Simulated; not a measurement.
# Sn: how settings move the results, part 2 of 2

Aim, for Sn: test the mixing step, then sweep the length of the Broyden history.

DFT r2SCAN, scalar-relativistic, plane waves, PAW. The steps go on from the part before.

## 8. What the mixing step changes

Each run starts from the atoms' densities, without the program's better default start.

| mixing step | converged | SCF cycles | energy above the lowest (meV/atom) | CPU time |
| --- | --- | --- | --- | --- |
| 0.02 | yes | 8 | 0.00 | 42 s |
| 0.05 | yes | 8 | 0.00 | 45 s |
| 0.2 | yes | 7 | 0.00 | 42 s |
| 0.6 | yes | 6 | 0.00 | 38 s |
| 0.8 | yes | 7 | 0.00 | 36 s |

Times: CPU seconds on a shared machine, a rough guide.

Residual dr2 (eV) at cycles 1, 3, 5 and 9:

| mixing step | 1 | 3 | 5 | 9 |
| --- | --- | --- | --- | --- |
| 0.02 | 3.8e-02 | 7.2e-03 | 4.2e-04 | done |
| 0.05 | 3.8e-02 | 5.2e-03 | 1.4e-04 | done |
| 0.2 | 3.8e-02 | 2.2e-03 | 1.7e-05 | done |
| 0.6 | 3.8e-02 | 3.5e-04 | 1.9e-06 | done |
| 0.8 | 3.8e-02 | 5.0e-04 | 2.2e-06 | done |

## 9. Length of the Broyden history: 1

Input file input.yaml:

```yaml
crystal:
  lattice:
    - [-1.59075, 1.59075, 2.91565]
    - [1.59075, -1.59075, 2.91565]
    - [1.59075, 1.59075, -2.91565]
  atoms:
    - { symbol: Sn, position: [0.0, 0.0, 0.0] }
basis:
  ecutwfc: 500
kpoints:
  mp_grid: { grid: [18, 18, 18] }
hamiltonian:
  xc: r2scan
scf:
  occupations: { method: gaussian, width: 0.1 }
  mixing: { ndim: 1, algorithm: broyden }
  max_iter: 120
  lower_state_search: "off"
  initial_density: { chi_scale: 0, normalization: atom }
output:
  forces: true
  stress: true
  eigenvalues: true
```

Command:

```sh
$ dft run input.yaml --threads 1 --pin off --max-ram 2560MiB --backend cpu --events-out ev --progress --plain --runs-dir out
```

Log (excerpt; [...] marks lines left out):

```text
Warning: RAYON_NUM_THREADS=1 ignored (pool sized by the plan → 1); use --threads N
[...]
Pseudopotentials: kind: paw
Pseudopotential: Sn, paw, valence charge 14, recommended cutoff 500 eV (meta_gga), Sn.paw
Functional definition: r2SCAN
[...]
Crystal: 1 atoms, lattice volume = 29.512 Å³
Basis set: ecut = 500 eV, 755 PW (Γ), exchange–correlation on 108×108×108 points (64 copies of the dense FFT grid, shifted against one another)
Bands: 11, of which v1, the nominal top of the filled ones, is band 7 counted from 1 (6 counted from 0)
Symmetry: 16 space group operations
Space group: I4/mmm (ITA 139), of the structure as read, at distance tolerance 3.1e-5 Å
k-points: 480 of 5832
[...]
SCF iter   1: F=-6038.356100 eV  HF=-6038.350549 eV  |F-HF|=5.55e-3  |Δ(HF+E_count)|=         —  Δρ=1.15e-2  dr2=3.77e-2  dr2_τ=2.64e-4  ethr=2.66e-4  ⟨swp⟩=1.0  Hψ=40169  notcnv=0
[...]
SCF iter  10: F=-6038.362824 eV  HF=-6038.362824 eV  |F-HF|=1.42e-7  |Δ(HF+E_count)|=   2.02e-8  Δρ=1.74e-5  dr2=7.21e-8  dr2_τ=1.04e-9  ethr=7.14e-10  ⟨swp⟩=4.5  Hψ=16793  notcnv=0
[...]
SCF converged after 10 iterations
Stability not checked: this state was not tested for a lower state beside it, because the mixer in use, unlike msr1, does not test its closes by its own steps (another_mixer; see scf.mixing.algorithm and scf.lower_state_search)
Free energy (F): -6038.362824 eV
[...]
E sigma→0 (E₀):  -6038.361508 eV
Entropy (-TS):   -0.002633 eV (-2.633 meV/atom)
Fermi energy:    9.660735 eV
[...]
--- Forces (eV/Å), atoms counted from 1 ---
  atom   1  Sn    -0.00000000     0.00000000     0.00000000
[...]
--- Stress (GPa, compression-positive) ---
       -2.377524       0.000000      -0.000000
        0.000000      -2.377524      -0.000000
        0.000000       0.000000      -3.620297
  P = ⅓ Tr σ = -2.7918 GPa (-27.918 kbar)
--- Band table (eV; the first three rows and the last of 480) ---
  k-point 0: bands = ["-12.7648", "-12.6877", "-12.5913", "-12.5913", "-12.4914", "-1.4766", "15.6979", "17.3341", "17.3341", "20.8192", "21.0663"]
[...]
```

Wall time 38 s (1 thread of Intel Xeon at 2.50GHz (Skylake/Cascade Lake), shared host); peak memory 0.54 GiB.

Result: -6038.3615 eV/atom at zero smearing, pressure -2.79 GPa and no gap on the mesh.

## 10. Length of the Broyden history set to 2

Edit input.yaml of step 9 so:

```diff
@@ -15,3 +15,3 @@
   occupations: { method: gaussian, width: 0.1 }
-  mixing: { ndim: 1, algorithm: broyden }
+  mixing: { ndim: 2, algorithm: broyden }
   max_iter: 120
```

Command:

```sh
$ dft run input.yaml --threads 1 --pin off --max-ram 2560MiB --backend cpu --events-out ev --progress --plain --runs-dir out
```

Log (excerpt; [...] marks lines left out):

```text
Warning: RAYON_NUM_THREADS=1 ignored (pool sized by the plan → 1); use --threads N
[...]
Pseudopotentials: kind: paw
Pseudopotential: Sn, paw, valence charge 14, recommended cutoff 500 eV (meta_gga), Sn.paw
Functional definition: r2SCAN
[...]
Crystal: 1 atoms, lattice volume = 29.512 Å³
Basis set: ecut = 500 eV, 755 PW (Γ), exchange–correlation on 108×108×108 points (64 copies of the dense FFT grid, shifted against one another)
Bands: 11, of which v1, the nominal top of the filled ones, is band 7 counted from 1 (6 counted from 0)
Symmetry: 16 space group operations
Space group: I4/mmm (ITA 139), of the structure as read, at distance tolerance 3.1e-5 Å
k-points: 480 of 5832
[...]
SCF iter   1: F=-6038.356100 eV  HF=-6038.350549 eV  |F-HF|=5.55e-3  |Δ(HF+E_count)|=         —  Δρ=1.15e-2  dr2=3.77e-2  dr2_τ=2.64e-4  ethr=2.66e-4  ⟨swp⟩=1.0  Hψ=40169  notcnv=0
[...]
SCF iter   9: F=-6038.362824 eV  HF=-6038.362824 eV  |F-HF|=6.92e-8  |Δ(HF+E_count)|=   3.00e-7  Δρ=1.18e-5  dr2=2.87e-8  dr2_τ=2.05e-9  ethr=7.14e-10  ⟨swp⟩=5.9  Hψ=23438  notcnv=0
[...]
SCF converged after 9 iterations
Stability not checked: this state was not tested for a lower state beside it, because the mixer in use, unlike msr1, does not test its closes by its own steps (another_mixer; see scf.mixing.algorithm and scf.lower_state_search)
Free energy (F): -6038.362824 eV
[...]
E sigma→0 (E₀):  -6038.361508 eV
Entropy (-TS):   -0.002632 eV (-2.632 meV/atom)
Fermi energy:    9.660786 eV
[...]
--- Forces (eV/Å), atoms counted from 1 ---
  atom   1  Sn     0.00000000     0.00000000     0.00000000
[...]
--- Stress (GPa, compression-positive) ---
       -2.378502      -0.000000       0.000000
       -0.000000      -2.378502      -0.000000
        0.000000       0.000000      -3.620342
  P = ⅓ Tr σ = -2.7924 GPa (-27.924 kbar)
--- Band table (eV; the first three rows and the last of 480) ---
  k-point 0: bands = ["-12.7645", "-12.6873", "-12.5909", "-12.5909", "-12.4911", "-1.4765", "15.6976", "17.3339", "17.3339", "20.8192", "21.0661"]
[...]
```

Run time: 37 s. Hardware: 1 thread of Intel Xeon at 2.50GHz (Skylake/Cascade Lake), shared host; peak memory 0.54 GiB.

Result: -6038.3615 eV/atom at zero smearing, pressure -2.79 GPa and no gap on the mesh.

## 11. Length of the Broyden history set to 3

Edit input.yaml of step 10 so:

```diff
@@ -15,3 +15,3 @@
   occupations: { method: gaussian, width: 0.1 }
-  mixing: { ndim: 2, algorithm: broyden }
+  mixing: { ndim: 3, algorithm: broyden }
   max_iter: 120
```

Command:

```sh
$ dft run input.yaml --threads 1 --pin off --max-ram 2560MiB --backend cpu --events-out ev --progress --plain --runs-dir out
```

Log (excerpt; [...] marks lines left out):

```text
Warning: RAYON_NUM_THREADS=1 ignored (pool sized by the plan → 1); use --threads N
[...]
Pseudopotentials: kind: paw
Pseudopotential: Sn, paw, valence charge 14, recommended cutoff 500 eV (meta_gga), Sn.paw
Functional definition: r2SCAN
[...]
Crystal: 1 atoms, lattice volume = 29.512 Å³
Basis set: ecut = 500 eV, 755 PW (Γ), exchange–correlation on 108×108×108 points (64 copies of the dense FFT grid, shifted against one another)
Bands: 11, of which v1, the nominal top of the filled ones, is band 7 counted from 1 (6 counted from 0)
Symmetry: 16 space group operations
Space group: I4/mmm (ITA 139), of the structure as read, at distance tolerance 3.1e-5 Å
k-points: 480 of 5832
[...]
SCF iter   1: F=-6038.356100 eV  HF=-6038.350549 eV  |F-HF|=5.55e-3  |Δ(HF+E_count)|=         —  Δρ=1.15e-2  dr2=3.77e-2  dr2_τ=2.64e-4  ethr=2.66e-4  ⟨swp⟩=1.0  Hψ=40169  notcnv=0
[...]
SCF iter   8: F=-6038.362824 eV  HF=-6038.362824 eV  |F-HF|=8.23e-8  |Δ(HF+E_count)|=   1.14e-6  Δρ=7.91e-6  dr2=1.29e-8  dr2_τ=7.29e-10  ethr=7.14e-10  ⟨swp⟩=3.9  Hψ=24977  notcnv=0
[...]
SCF converged after 8 iterations
Stability not checked: this state was not tested for a lower state beside it, because the mixer in use, unlike msr1, does not test its closes by its own steps (another_mixer; see scf.mixing.algorithm and scf.lower_state_search)
Free energy (F): -6038.362824 eV
[...]
E sigma→0 (E₀):  -6038.361508 eV
Entropy (-TS):   -0.002632 eV (-2.632 meV/atom)
Fermi energy:    9.660780 eV
[...]
--- Forces (eV/Å), atoms counted from 1 ---
  atom   1  Sn     0.00000000     0.00000000    -0.00000000
[...]
--- Stress (GPa, compression-positive) ---
       -2.378313       0.000000       0.000000
        0.000000      -2.378313      -0.000000
        0.000000      -0.000000      -3.620358
  P = ⅓ Tr σ = -2.7923 GPa (-27.923 kbar)
--- Band table (eV; the first three rows and the last of 480) ---
  k-point 0: bands = ["-12.7646", "-12.6875", "-12.5911", "-12.5911", "-12.4912", "-1.4765", "15.6977", "17.3340", "17.3340", "20.8193", "21.0662"]
[...]
```

Run time: 39 s. Hardware: 1 thread of Intel Xeon at 2.50GHz (Skylake/Cascade Lake), shared host; peak memory 0.54 GiB.

This run gives -6038.3615 eV/atom at zero smearing, pressure -2.79 GPa and no gap on the mesh.

## 12. Length of the Broyden history: 5

Edit input.yaml of step 11 so:

```diff
@@ -15,3 +15,3 @@
   occupations: { method: gaussian, width: 0.1 }
-  mixing: { ndim: 3, algorithm: broyden }
+  mixing: { ndim: 5, algorithm: broyden }
   max_iter: 120
```

Command:

```sh
$ dft run input.yaml --threads 1 --pin off --max-ram 2560MiB --backend cpu --events-out ev --progress --plain --runs-dir out
```

Log (excerpt; [...] marks lines left out):

```text
Warning: RAYON_NUM_THREADS=1 ignored (pool sized by the plan → 1); use --threads N
[...]
Pseudopotentials: kind: paw
Pseudopotential: Sn, paw, valence charge 14, recommended cutoff 500 eV (meta_gga), Sn.paw
Functional definition: r2SCAN
[...]
Crystal: 1 atoms, lattice volume = 29.512 Å³
Basis set: ecut = 500 eV, 755 PW (Γ), exchange–correlation on 108×108×108 points (64 copies of the dense FFT grid, shifted against one another)
Bands: 11, of which v1, the nominal top of the filled ones, is band 7 counted from 1 (6 counted from 0)
Symmetry: 16 space group operations
Space group: I4/mmm (ITA 139), of the structure as read, at distance tolerance 3.1e-5 Å
k-points: 480 of 5832
[...]
SCF iter   1: F=-6038.356100 eV  HF=-6038.350549 eV  |F-HF|=5.55e-3  |Δ(HF+E_count)|=         —  Δρ=1.15e-2  dr2=3.77e-2  dr2_τ=2.64e-4  ethr=2.66e-4  ⟨swp⟩=1.0  Hψ=40169  notcnv=0
[...]
SCF iter   8: F=-6038.362824 eV  HF=-6038.362824 eV  |F-HF|=8.87e-8  |Δ(HF+E_count)|=   4.58e-7  Δρ=8.64e-6  dr2=1.40e-8  dr2_τ=7.99e-10  ethr=7.14e-10  ⟨swp⟩=6.3  Hψ=24549  notcnv=0
[...]
SCF converged after 8 iterations
Stability not checked: this state was not tested for a lower state beside it, because the mixer in use, unlike msr1, does not test its closes by its own steps (another_mixer; see scf.mixing.algorithm and scf.lower_state_search)
Free energy (F): -6038.362824 eV
[...]
E sigma→0 (E₀):  -6038.361508 eV
Entropy (-TS):   -0.002632 eV (-2.632 meV/atom)
Fermi energy:    9.660780 eV
[...]
--- Forces (eV/Å), atoms counted from 1 ---
  atom   1  Sn     0.00000000     0.00000000     0.00000000
[...]
--- Stress (GPa, compression-positive) ---
       -2.378314       0.000000       0.000000
        0.000000      -2.378314       0.000000
        0.000000      -0.000000      -3.620343
  P = ⅓ Tr σ = -2.7923 GPa (-27.923 kbar)
--- Band table (eV; the first three rows and the last of 480) ---
  k-point 0: bands = ["-12.7646", "-12.6875", "-12.5911", "-12.5911", "-12.4912", "-1.4765", "15.6977", "17.3340", "17.3340", "20.8193", "21.0662"]
[...]
```

It took 38 s on 1 thread of Intel Xeon at 2.50GHz (Skylake/Cascade Lake), shared host; peak memory 0.55 GiB.

Read-out: -6038.3615 eV/atom at zero smearing, pressure -2.79 GPa and no gap on the mesh.

## 13. The sweep of the length of the Broyden history side by side

All start from plain superposed atomic densities. The mixer is switched to Broyden's for this series.

| length of the Broyden history | converged | SCF cycles | energy above the lowest (meV/atom) | CPU time |
| --- | --- | --- | --- | --- |
| 1 | yes | 10 | 0.00 | 38 s |
| 2 | yes | 9 | 0.00 | 37 s |
| 3 | yes | 8 | 0.00 | 39 s |
| 5 | yes | 8 | 0.00 | 38 s |

The times were taken beside other jobs on the same host; read them as orders of magnitude.

Residual dr2 (eV) at cycles 1, 3, 5 and 9:

| length of the Broyden history | 1 | 3 | 5 | 9 |
| --- | --- | --- | --- | --- |
| 1 | 3.8e-02 | 4.6e-04 | 2.7e-05 | 2.1e-07 |
| 2 | 3.8e-02 | 4.6e-04 | 2.5e-05 | 2.9e-08 |
| 3 | 3.8e-02 | 4.6e-04 | 2.3e-05 | done |
| 5 | 3.8e-02 | 4.6e-04 | 2.3e-05 | done |

## 14. Results

This closing draws on all 2 parts.

| quantity | value |
| --- | --- |
| fewest cycles, mixing step | 6 with 0.6 |
| fewest cycles, length of the Broyden history | 8 with 3 and 5 |

Cycles by mixing step: 6 for 0.6, up to 8 for 0.02 and 0.05. All converged runs end on the same energy: here the setting changes the path, not the answer. The default mixer learns its step from the history of residuals, so the typed step mostly sets the first cycles. Cycles by length of the Broyden history: 8 for 3 and 5, up to 10 for 1. The converged energies agree, as they must where the state is the same.
